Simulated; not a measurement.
# BrH₅O₂Si₂: single points with varied inputs

Aim: run BrH₅O₂Si₂ under a spread of inputs, and see what each costs and gives.

Method: the settings change from run to run; program: unnamed code, Gaussian basis.

### 1 The relaxed structure

The geometry comes from an earlier relaxation with PBE0-D4 in a triple-zeta def2 set; it is a stationary point, not always the lowest conformer.

SMILES `O[Si](O)([SiH3])Br`, 10 atoms, charge 0, spin multiplicity 1.

Atoms are counted from 1 here; the program's logs count them from 0.

Bond lengths: O1–Si2 1.627 Å, O1–H6 0.960 Å, Si2–O3 1.638 Å, Si2–Si4 2.331 Å, Si2–Br5 2.247 Å, O3–H7 0.959 Å, Si4–H8 1.487 Å, Si4–H9 1.485 Å, Si4–H10 1.486 Å. Angles: Si2–O1–H6 118.3°, O1–Si2–O3 108.8°, O1–Si2–Si4 107.7°, O1–Si2–Br5 111.0°, O3–Si2–Si4 115.0°, O3–Si2–Br5 106.4°, Si4–Si2–Br5 108.1°, Si2–O3–H7 117.5°, Si2–Si4–H8 108.2°, Si2–Si4–H9 109.7°, Si2–Si4–H10 110.4°, H8–Si4–H9 109.4°, H8–Si4–H10 109.3°, H9–Si4–H10 109.8°.

Geometry (Å):

```xyz
10
BrH5O2Si2
O    -0.66093    1.46111    1.11130
Si   -0.34967    0.52144   -0.18013
O     0.50220    1.39427   -1.27340
Si    0.71523   -1.40616    0.58504
Br   -2.25167   -0.09406   -1.20532
H    -1.04462    2.32860    0.96212
H     0.35411    1.20636   -2.20195
H     1.00656   -2.27286   -0.58715
H    -0.17742   -2.13045    1.52493
H     1.98941   -1.05935    1.26745
```

### 2 PBE0-DH/def2-SVPD

Set apart from the defaults: multiplicity 3, atoms shaken by 0.03 Å, density fitting with cc-pVTZ-jkfit.

in.yaml

```yaml
crystal:
  periodic: [false, false, false]
  atoms:
    - {symbol: O, position_ang: [-0.597008, 1.503786, 1.094611]}
    - {symbol: Si, position_ang: [-0.333197, 0.521297, -0.170907]}
    - {symbol: O, position_ang: [0.535291, 1.380041, -1.295447]}
    - {symbol: Si, position_ang: [0.739127, -1.410315, 0.575778]}
    - {symbol: Br, position_ang: [-2.261562, -0.123040, -1.229710]}
    - {symbol: H, position_ang: [-1.058270, 2.296516, 0.943994]}
    - {symbol: H, position_ang: [0.273054, 1.181381, -2.151891]}
    - {symbol: H, position_ang: [0.969324, -2.316616, -0.573116]}
    - {symbol: H, position_ang: [-0.153082, -2.161431, 1.506584]}
    - {symbol: H, position_ang: [1.984114, -1.042514, 1.276147]}
basis:
  gaussian: {orbitals: def2-SVPD, fitting: {mean_field: cc-pVTZ-jkfit}}
magnetization: {spin_polarized: true, initial_magnetization: 2}
hamiltonian: {xc: {name: PBE0-DH}}
output: {forces: true}
```

Run with:

```
$ dft run in.yaml --threads 4 --pin off --events-out ev --progress --plain --max-ram 10444MiB
```

The program printed:

```text
Functional definition: PBE0-DH
  name "PBE0-DH"
  cite "Brémond & Adamo, J. Chem. Phys. 135, 024106 (2011) doi:10.1063/1.3604569"
  cite "Perdew, Burke & Ernzerhof, Phys. Rev. Lett. 77, 3865 (1996) doi:10.1103/PhysRevLett.77.3865"
  parameter a = 1/2
  parameter c = 1/8
  exchange = (1 - a)*pbe_x + a*exact_x
  correlation = (1 - c)*pbe_c + c*(mp2_os + mp2_ss)
757 factors; integrals over basis functions are off by at most 2.2e-1 eV
mean field evaluation 1: about -89923.6492 eV, gradient 4.4e1 eV
mean field evaluation 2: about -89923.6489 eV, gradient 4.4e1 eV
mean field evaluation 4: about -89930.6404 eV, gradient 9.1e0 eV
mean field evaluation 8: about -89931.6689 eV, gradient 8.5e-1 eV
mean field evaluation 16: about -89931.8472 eV, gradient 8.6e-2 eV
mean field evaluation 32: about -89931.8487 eV, gradient 1.4e-4 eV
mean field evaluation 64: about -89924.3697 eV, gradient 2.6e1 eV
mean field -89931.84871349 eV, -3304.9344822245 hartree, gradient 9.1e-6 eV, S^2 2.007707; 8 other end points of the search recorded, 0 dependent functions left out
21 core orbitals not correlated: weight in the atoms' cores, before any rotation towards them, 1.000 or more for the frozen orbitals, at most 0.000 for the correlated occupied ones
reference -89931.84874742 eV, -3304.9344834713 hartree; 22, 20 occupied and 132, 134 virtual orbitals, 757 factors
second order -28.13948317 eV of doubles, -0.00000000 eV of singles
the calculation of the forces begins
Total energy: -89935.36618282 eV, -3305.0637468379 hartree
Atom 0 at    -0.597008     1.503786     1.094611 Å, force     0.697480    -1.175673     1.075358 eV/Å
Atom 1 at    -0.333197     0.521297    -0.170907 Å, force     0.438381     0.439282    -0.286889 eV/Å
Atom 2 at     0.535291     1.380041    -1.295447 Å, force     0.615264     0.098769     2.410602 eV/Å
Atom 3 at     0.739127    -1.410315     0.575778 Å, force     0.691068    -0.741177     0.466918 eV/Å
Atom 4 at    -2.261562    -0.123040    -1.229710 Å, force    -1.680301    -0.108234    -1.001509 eV/Å
Atom 5 at    -1.058270     2.296516     0.943994 Å, force    -0.850081     1.473524    -0.199764 eV/Å
Atom 6 at     0.273054     1.181381    -2.151891 Å, force    -0.583031    -0.486503    -2.710953 eV/Å
Atom 7 at     0.969324    -2.316616    -0.573116 Å, force     0.052732     0.372950    -0.359330 eV/Å
Atom 8 at    -0.153082    -2.161431     1.506584 Å, force    -0.228175     0.477623     0.076787 eV/Å
Atom 9 at     1.984114    -1.042514     1.276147 Å, force     0.846663    -0.350561     0.528780 eV/Å
Dipole moment:     0.031016     0.038499    -0.122819 e Å
```

Wall time 21 s (4 threads of Intel Xeon 6975P-C, shared host); peak memory 0.96 GiB.

Largest force 2.815 eV/Å, dipole 0.64 D, ⟨S²⟩ 2.008.

### 3 BHLYP/pcseg-2

Set apart from the defaults: charge -1, multiplicity 2, restricted open-shell orbitals, D3(BJ) with three-body dispersion.

in.yaml

```yaml
crystal:
  periodic: [false, false, false]
  atoms:
    - {symbol: O, position_ang: [-0.660928, 1.461105, 1.111304]}
    - {symbol: Si, position_ang: [-0.349670, 0.521439, -0.180127]}
    - {symbol: O, position_ang: [0.502199, 1.394273, -1.273395]}
    - {symbol: Si, position_ang: [0.715235, -1.406155, 0.585037]}
    - {symbol: Br, position_ang: [-2.251667, -0.094060, -1.205323]}
    - {symbol: H, position_ang: [-1.044622, 2.328598, 0.962124]}
    - {symbol: H, position_ang: [0.354110, 1.206357, -2.201946]}
    - {symbol: H, position_ang: [1.006560, -2.272860, -0.587155]}
    - {symbol: H, position_ang: [-0.177424, -2.130450, 1.524931]}
    - {symbol: H, position_ang: [1.989406, -1.059346, 1.267448]}
basis:
  gaussian: {orbitals: pcseg-2}
total_charge: -1
magnetization: {spin_polarized: false, initial_magnetization: 1}
hamiltonian: {xc: {name: BHLYP}, dispersion: d3bjatm}
output: {forces: true}
```

Same command.

The program printed:

```text
Functional definition: BHLYP
  name "BHLYP"
  cite "Becke, J. Chem. Phys. 98, 1372 (1993) doi:10.1063/1.464304"
  cite "Becke, Phys. Rev. A 38, 3098 (1988) doi:10.1103/PhysRevA.38.3098"
  cite "Lee, Yang & Parr, Phys. Rev. B 37, 785 (1988) doi:10.1103/PhysRevB.37.785"
  parameter a = 0.5
  exchange = (1 - a)*b88_x + a*exact_x
  correlation = lyp_c
1650 factors; their error is unknown
mean field evaluation 1: about -89976.4476 eV, gradient 4.4e1 eV
mean field evaluation 2: about -89975.4176 eV, gradient 5.3e1 eV
mean field evaluation 4: about -89980.1859 eV, gradient 1.9e0 eV
mean field evaluation 8: about -89980.2057 eV, gradient 1.6e-1 eV
mean field evaluation 16: about -89981.1581 eV, gradient 1.1e-2 eV
mean field evaluation 32: about -89981.1582 eV, gradient 5.4e-5 eV
mean field -89981.15815605 eV, -3306.7465708153 hartree, gradient 5.3e-6 eV, S^2 0.750000; 6 other end points of the search recorded, 0 dependent functions left out
the calculation of the forces begins
reference -89981.15835655 eV, -3306.7465781835 hartree; 43, 42 occupied and 198, 199 virtual orbitals, 1650 factors
Total energy: -89981.58156415 eV, -3306.7621307761 hartree
Atom 0 at    -0.660928     1.461105     1.111304 Å, force    -0.142772    -0.452916     0.092688 eV/Å
Atom 1 at    -0.349670     0.521439    -0.180127 Å, force     1.126595     1.033559     0.057490 eV/Å
Atom 2 at     0.502199     1.394273    -1.273395 Å, force    -0.324954    -0.323646     0.842733 eV/Å
Atom 3 at     0.715235    -1.406155     0.585037 Å, force    -0.208231     0.390601    -0.310273 eV/Å
Atom 4 at    -2.251667    -0.094060    -1.205323 Å, force    -0.419637    -0.279389    -0.075908 eV/Å
Atom 5 at    -1.044622     2.328598     0.962124 Å, force    -0.041059     0.123269    -0.098851 eV/Å
Atom 6 at     0.354110     1.206357    -2.201946 Å, force     0.065855    -0.072667    -0.751609 eV/Å
Atom 7 at     1.006560    -2.272860    -0.587155 Å, force     0.121423    -0.040415     0.004036 eV/Å
Atom 8 at    -0.177424    -2.130450     1.524931 Å, force     0.029334    -0.178287     0.297934 eV/Å
Atom 9 at     1.989406    -1.059346     1.267448 Å, force    -0.206553    -0.200109    -0.058240 eV/Å
Dipole moment:    -0.663234    -0.525311    -0.022102 e Å
```

Run time: 12 s. Hardware: 4 threads of Intel Xeon 6975P-C, shared host; peak memory 1.1 GiB.

Largest force 1.530 eV/Å.

### 4 HSE06/def2-mTZVP

Options: D3(BJ) dispersion, the search for lower states set to full.

Edit in.yaml of step 3 so:

```diff
@@ -14,6 +14,5 @@
 basis:
-  gaussian: {orbitals: pcseg-2}
-total_charge: -1
-magnetization: {spin_polarized: false, initial_magnetization: 1}
-hamiltonian: {xc: {name: BHLYP}, dispersion: d3bjatm}
+  gaussian: {orbitals: def2-mTZVP}
+hamiltonian: {xc: {name: HSE06}, dispersion: d3bj}
+scf: {lower_state_search: full}
 output: {forces: true}
```

Launched as before.

The program printed:

```text
Functional definition: HSE06
  name "HSE06"
  cite "Heyd, Scuseria & Ernzerhof, J. Chem. Phys. 118, 8207 (2003) doi:10.1063/1.1564060"
  cite "Krukau, Vydrov, Izmaylov & Scuseria, J. Chem. Phys. 125, 224106 (2006) doi:10.1063/1.2404663"
  cite "Heyd & Scuseria, J. Chem. Phys. 120, 7274 (2004) doi:10.1063/1.1668634"
  cite "Ernzerhof & Perdew, J. Chem. Phys. 109, 3313 (1998) doi:10.1063/1.476928"
  cite "Perdew, Burke & Ernzerhof, Phys. Rev. Lett. 77, 3865 (1996) doi:10.1103/PhysRevLett.77.3865"
  parent pbe
  parameter a = 0.25
  parameter omega = 0.11/bohr
  # The whole range is PBE's own exchange, as in plane waves. The composition of these papers is wPBEh.
  exchange = pbe_x - a*pbe_x_sr(omega) + a*exact_x_sr(omega)
  correlation = pbe_c
1286 factors; integrals over basis functions are off by at most 1.1e-3 eV
141 factors; integrals over basis functions are off by at most 5.0e-7 eV
mean field evaluation 1: about -89954.6524 eV, gradient 7.3e1 eV
mean field evaluation 2: about -89954.7188 eV, gradient 7.3e1 eV
mean field evaluation 4: about -89962.8546 eV, gradient 9.3e0 eV
mean field evaluation 8: about -89963.0836 eV, gradient 1.1e0 eV
mean field evaluation 16: about -89963.0857 eV, gradient 2.3e-4 eV
mean field -89963.08574148 eV, -3306.0824218298 hartree, gradient 9.9e-6 eV, S^2 0.000000; 0 other end points of the search recorded, 0 dependent functions left out
the calculation of the forces begins
reference -89963.08578580 eV, -3306.0824234584 hartree; 42, 42 occupied and 101, 101 virtual orbitals, 1286 factors
Total energy: -89963.29547023 eV, -3306.0901292190 hartree
Atom 0 at    -0.660928     1.461105     1.111304 Å, force     0.024379     0.000919     0.257102 eV/Å
Atom 1 at    -0.349670     0.521439    -0.180127 Å, force     0.029659    -0.289328     0.034110 eV/Å
Atom 2 at     0.502199     1.394273    -1.273395 Å, force     0.166136     0.173866    -0.007650 eV/Å
Atom 3 at     0.715235    -1.406155     0.585037 Å, force    -0.007716     0.031891    -0.008651 eV/Å
Atom 4 at    -2.251667    -0.094060    -1.205323 Å, force    -0.131847    -0.030337    -0.079084 eV/Å
Atom 5 at    -1.044622     2.328598     0.962124 Å, force    -0.072136     0.166709    -0.033717 eV/Å
Atom 6 at     0.354110     1.206357    -2.201946 Å, force    -0.026467    -0.024335    -0.179304 eV/Å
Atom 7 at     1.006560    -2.272860    -0.587155 Å, force     0.004582    -0.015113    -0.015107 eV/Å
Atom 8 at    -0.177424    -2.130450     1.524931 Å, force    -0.010079    -0.018285     0.019286 eV/Å
Atom 9 at     1.989406    -1.059346     1.267448 Å, force     0.023490     0.004013     0.013016 eV/Å
Dipole moment:     0.103791     0.147742    -0.160990 e Å
```

Run time: 1.8 s. Hardware: 4 threads of Intel Xeon 6975P-C, shared host; peak memory 0.44 GiB.

Largest force 0.293 eV/Å, dipole 1.16 D.

### 5 CAM-B3LYP/def2-TZVPD

This run has atoms shaken by 0.08 Å, high accuracy, the search for lower states set to off.

in.yaml

```yaml
crystal:
  periodic: [false, false, false]
  atoms:
    - {symbol: O, position_ang: [-0.826020, 1.475278, 1.226595]}
    - {symbol: Si, position_ang: [-0.418653, 0.554299, -0.264490]}
    - {symbol: O, position_ang: [0.424006, 1.295943, -1.317618]}
    - {symbol: Si, position_ang: [0.687642, -1.521629, 0.706920]}
    - {symbol: Br, position_ang: [-2.172688, -0.113968, -1.172696]}
    - {symbol: H, position_ang: [-1.213202, 2.267503, 1.015178]}
    - {symbol: H, position_ang: [0.332332, 1.195475, -2.208053]}
    - {symbol: H, position_ang: [0.973870, -2.180520, -0.570666]}
    - {symbol: H, position_ang: [-0.275024, -2.052723, 1.383167]}
    - {symbol: H, position_ang: [2.050596, -1.001538, 1.320335]}
basis:
  gaussian: {orbitals: def2-TZVPD}
hamiltonian: {xc: {name: CAM-B3LYP}}
accuracy: high
scf: {lower_state_search: off}
output: {forces: true}
```

Same command.

The program printed:

```text
Functional definition: CAM-B3LYP
  name "CAM-B3LYP"
  cite "Yanai, Tew & Handy, Chem. Phys. Lett. 393, 51 (2004) doi:10.1016/j.cplett.2004.06.011"
  cite "Iikura, Tsuneda, Yanai & Hirao, J. Chem. Phys. 115, 3540 (2001) doi:10.1063/1.1383587"
  cite "Becke, Phys. Rev. A 38, 3098 (1988) doi:10.1103/PhysRevA.38.3098"
  cite "Lee, Yang & Parr, Phys. Rev. B 37, 785 (1988) doi:10.1103/PhysRevB.37.785"
  cite "Vosko, Wilk & Nusair, Can. J. Phys. 58, 1200 (1980) doi:10.1139/p80-159"
  parameter alpha = 0.19
  parameter beta = 0.46
  parameter omega = 0.33/bohr
  parameter ac = 0.81
  # Exact exchange under (alpha + beta erf(omega r))/r, Becke's under what is left of 1/r.
  exchange = (1 - alpha - beta)*b88_x + beta*b88_x_sr(omega) + alpha*exact_x + beta*exact_x_lr(omega)
  correlation = (1 - ac)*vwn5_c + ac*lyp_c
these checks for a lower state are left out or cut short: stability, starts, cluster_reference, orbital_swaps, neighbouring_geometries, increment
4277 factors; integrals over basis functions are off by at most 4.6e-9 eV
850 factors; integrals over basis functions are off by at most 1.6e-9 eV
mean field evaluation 1: about -89975.5384 eV, gradient 7.5e1 eV
mean field evaluation 2: about -89966.5805 eV, gradient 1.0e2 eV
mean field evaluation 4: about -89984.1121 eV, gradient 5.0e0 eV
mean field evaluation 8: about -89984.2794 eV, gradient 3.8e-1 eV
mean field evaluation 16: about -89984.2798 eV, gradient 1.3e-4 eV
mean field -89984.27975191 eV, -3306.8612873474 hartree, gradient 2.2e-8 eV, S^2 0.000000; 0 other end points of the search recorded, 0 dependent functions left out
the calculation of the forces begins
reference -89984.27977625 eV, -3306.8612882418 hartree; 42, 42 occupied and 226, 226 virtual orbitals, 4277 factors
Total energy: -89984.27977625 eV, -3306.8612882418 hartree
Atom 0 at    -0.826020     1.475278     1.226595 Å, force     2.292941    -4.232205    -2.335416 eV/Å
Atom 1 at    -0.418653     0.554299    -0.264490 Å, force     0.547911    -1.713170     7.186075 eV/Å
Atom 2 at     0.424006     1.295943    -1.317618 Å, force     2.303808     2.486303     1.405991 eV/Å
Atom 3 at     0.687642    -1.521629     0.706920 Å, force     4.125910     5.120323    -3.553703 eV/Å
Atom 4 at    -2.172688    -0.113968    -1.172696 Å, force    -2.640972    -0.756095    -1.323713 eV/Å
Atom 5 at    -1.213202     2.267503     1.015178 Å, force    -1.606974     3.245121    -0.556413 eV/Å
Atom 6 at     0.332332     1.195475    -2.208053 Å, force    -0.346469    -0.261218    -3.696233 eV/Å
Atom 7 at     0.973870    -2.180520    -0.570666 Å, force     0.138909    -0.551606     0.009513 eV/Å
Atom 8 at    -0.275024    -2.052723     1.383167 Å, force    -3.390284    -2.448392     3.073622 eV/Å
Atom 9 at     2.050596    -1.001538     1.320335 Å, force    -1.424779    -0.889062    -0.209722 eV/Å
Dipole moment:     0.039122     0.006934    -0.369670 e Å
Checks for a lower state left out: stability, starts, cluster_reference, orbital_swaps, neighbouring_geometries, increment
```

It took 14 s on 4 threads of Intel Xeon 6975P-C, shared host; peak memory 2.4 GiB.

Largest force 7.475 eV/Å, dipole 1.79 D.

### 6 HSE06/def2-SVP

Set apart from the defaults: the search for lower states set to light.

in.yaml

```yaml
crystal:
  periodic: [false, false, false]
  atoms:
    - {symbol: O, position_ang: [-0.660928, 1.461105, 1.111304]}
    - {symbol: Si, position_ang: [-0.349670, 0.521439, -0.180127]}
    - {symbol: O, position_ang: [0.502199, 1.394273, -1.273395]}
    - {symbol: Si, position_ang: [0.715235, -1.406155, 0.585037]}
    - {symbol: Br, position_ang: [-2.251667, -0.094060, -1.205323]}
    - {symbol: H, position_ang: [-1.044622, 2.328598, 0.962124]}
    - {symbol: H, position_ang: [0.354110, 1.206357, -2.201946]}
    - {symbol: H, position_ang: [1.006560, -2.272860, -0.587155]}
    - {symbol: H, position_ang: [-0.177424, -2.130450, 1.524931]}
    - {symbol: H, position_ang: [1.989406, -1.059346, 1.267448]}
basis:
  gaussian: {orbitals: def2-SVP}
hamiltonian: {xc: {name: HSE06}}
scf: {lower_state_search: light}
```

The command is unchanged.

The program printed:

```text
Functional definition: HSE06
  name "HSE06"
  cite "Heyd, Scuseria & Ernzerhof, J. Chem. Phys. 118, 8207 (2003) doi:10.1063/1.1564060"
  cite "Krukau, Vydrov, Izmaylov & Scuseria, J. Chem. Phys. 125, 224106 (2006) doi:10.1063/1.2404663"
  cite "Heyd & Scuseria, J. Chem. Phys. 120, 7274 (2004) doi:10.1063/1.1668634"
  cite "Ernzerhof & Perdew, J. Chem. Phys. 109, 3313 (1998) doi:10.1063/1.476928"
  cite "Perdew, Burke & Ernzerhof, Phys. Rev. Lett. 77, 3865 (1996) doi:10.1103/PhysRevLett.77.3865"
  parent pbe
  parameter a = 0.25
  parameter omega = 0.11/bohr
  # The whole range is PBE's own exchange, as in plane waves. The composition of these papers is wPBEh.
  exchange = pbe_x - a*pbe_x_sr(omega) + a*exact_x_sr(omega)
  correlation = pbe_c
1151 factors; integrals over basis functions are off by at most 1.2e-3 eV
105 factors; integrals over basis functions are off by at most 5.7e-7 eV
mean field evaluation 1: about -89937.6327 eV, gradient 6.3e1 eV
mean field evaluation 2: about -89923.9449 eV, gradient 1.1e2 eV
mean field evaluation 4: about -89944.4773 eV, gradient 2.7e0 eV
mean field evaluation 8: about -89944.5524 eV, gradient 3.6e-1 eV
mean field evaluation 16: about -89944.5526 eV, gradient 4.5e-5 eV
mean field -89944.55260513 eV, -3305.4013416311 hartree, gradient 4.5e-5 eV, S^2 0.000000; 0 other end points of the search recorded, 0 dependent functions left out
reference -89944.55264217 eV, -3305.4013429922 hartree; 42, 42 occupied and 79, 79 virtual orbitals, 1151 factors
Total energy: -89944.55264217 eV, -3305.4013429922 hartree
```

It took 1 s on 4 threads of Intel Xeon 6975P-C, shared host; peak memory 0.31 GiB.

### 7 PBE0/cc-pVDZ

Options: charge +1, multiplicity 2, coordinates scaled by 1.25, relativity set to scalar.

in.yaml

```yaml
crystal:
  periodic: [false, false, false]
  atoms:
    - {symbol: O, position_ang: [-0.826160, 1.826381, 1.389130]}
    - {symbol: Si, position_ang: [-0.437087, 0.651799, -0.225159]}
    - {symbol: O, position_ang: [0.627749, 1.742842, -1.591743]}
    - {symbol: Si, position_ang: [0.894044, -1.757694, 0.731297]}
    - {symbol: Br, position_ang: [-2.814584, -0.117575, -1.506654]}
    - {symbol: H, position_ang: [-1.305777, 2.910747, 1.202655]}
    - {symbol: H, position_ang: [0.442637, 1.507946, -2.752432]}
    - {symbol: H, position_ang: [1.258200, -2.841075, -0.733943]}
    - {symbol: H, position_ang: [-0.221780, -2.663062, 1.906164]}
    - {symbol: H, position_ang: [2.486757, -1.324183, 1.584310]}
basis:
  gaussian: {orbitals: cc-pVDZ}
total_charge: 1
magnetization: {spin_polarized: true, initial_magnetization: 1}
hamiltonian: {xc: {name: PBE0}, pseudopotentials: {relativity: scalar}}
output: {forces: true}
```

The command is unchanged.

The program printed:

```text
Functional definition: PBE0
  name "PBE0"
  cite "Adamo & Barone, J. Chem. Phys. 110, 6158 (1999) doi:10.1063/1.478522"
  cite "Perdew, Burke & Ernzerhof, Phys. Rev. Lett. 77, 3865 (1996) doi:10.1103/PhysRevLett.77.3865"
  parent pbe
  parameter a = 0.25
  parameter kappa = 0.804
  parameter beta = 0.06672455060314922
  exchange = (1 - a)*pbe_x(kappa = kappa, mu = beta*pi^2/3) + a*exact_x
  correlation = pbe_c(beta = beta)
1166 factors; integrals over basis functions are off by at most 9.1e-4 eV
mean field evaluation 1: about -90621.5246 eV, gradient 7.0e1 eV
mean field evaluation 2: about -90134.2372 eV, gradient 2.0e2 eV
mean field evaluation 4: about -90628.4054 eV, gradient 4.8e1 eV
mean field evaluation 8: about -90645.1172 eV, gradient 9.2e0 eV
mean field evaluation 16: about -90645.9608 eV, gradient 9.0e-1 eV
mean field evaluation 32: about -90645.9754 eV, gradient 2.4e-2 eV
mean field evaluation 64: about -90645.9763 eV, gradient 6.9e-5 eV
mean field evaluation 96: about -90645.9135 eV, gradient 7.0e-1 eV
mean field -90645.97631483 eV, -3331.1781875205 hartree, gradient 1.2e-7 eV, S^2 0.762144; 7 other end points of the search recorded, 0 dependent functions left out
the calculation of the forces begins
reference -90645.97634772 eV, -3331.1781887293 hartree; 42, 41 occupied and 74, 75 virtual orbitals, 1166 factors
Total energy: -90645.97634772 eV, -3331.1781887293 hartree
Relativity: scalar
Atom 0 at    -0.826160     1.826381     1.389130 Å, force    -1.222241     1.738904    -4.138181 eV/Å
Atom 1 at    -0.437087     0.651799    -0.225159 Å, force     0.563780     4.071670     0.245291 eV/Å
Atom 2 at     0.627749     1.742842    -1.591743 Å, force    -2.926047    -3.112792    -2.073180 eV/Å
Atom 3 at     0.894044    -1.757694     0.731297 Å, force     1.144005    -2.428098     0.747991 eV/Å
Atom 4 at    -2.814584    -0.117575    -1.506654 Å, force     1.478172     0.401301     0.828955 eV/Å
Atom 5 at    -1.305777     2.910747     1.202655 Å, force     2.262224    -4.966070     0.302508 eV/Å
Atom 6 at     0.442637     1.507946    -2.752432 Å, force     0.578974     0.746150     5.341848 eV/Å
Atom 7 at     1.258200    -2.841075    -0.733943 Å, force    -0.764454     2.073350     2.273228 eV/Å
Atom 8 at    -0.221780    -2.663062     1.906164 Å, force     1.636795     1.793384    -2.027167 eV/Å
Atom 9 at     2.486757    -1.324183     1.584310 Å, force    -2.751209    -0.317797    -1.501294 eV/Å
Dipole moment:     0.691211    -0.391167     0.106635 e Å
```

Run time: 9.5 s. Hardware: 4 threads of Intel Xeon 6975P-C, shared host; peak memory 0.48 GiB.

Largest force 5.465 eV/Å, ⟨S²⟩ 0.762.

(Part 1 of 2 ends here.)
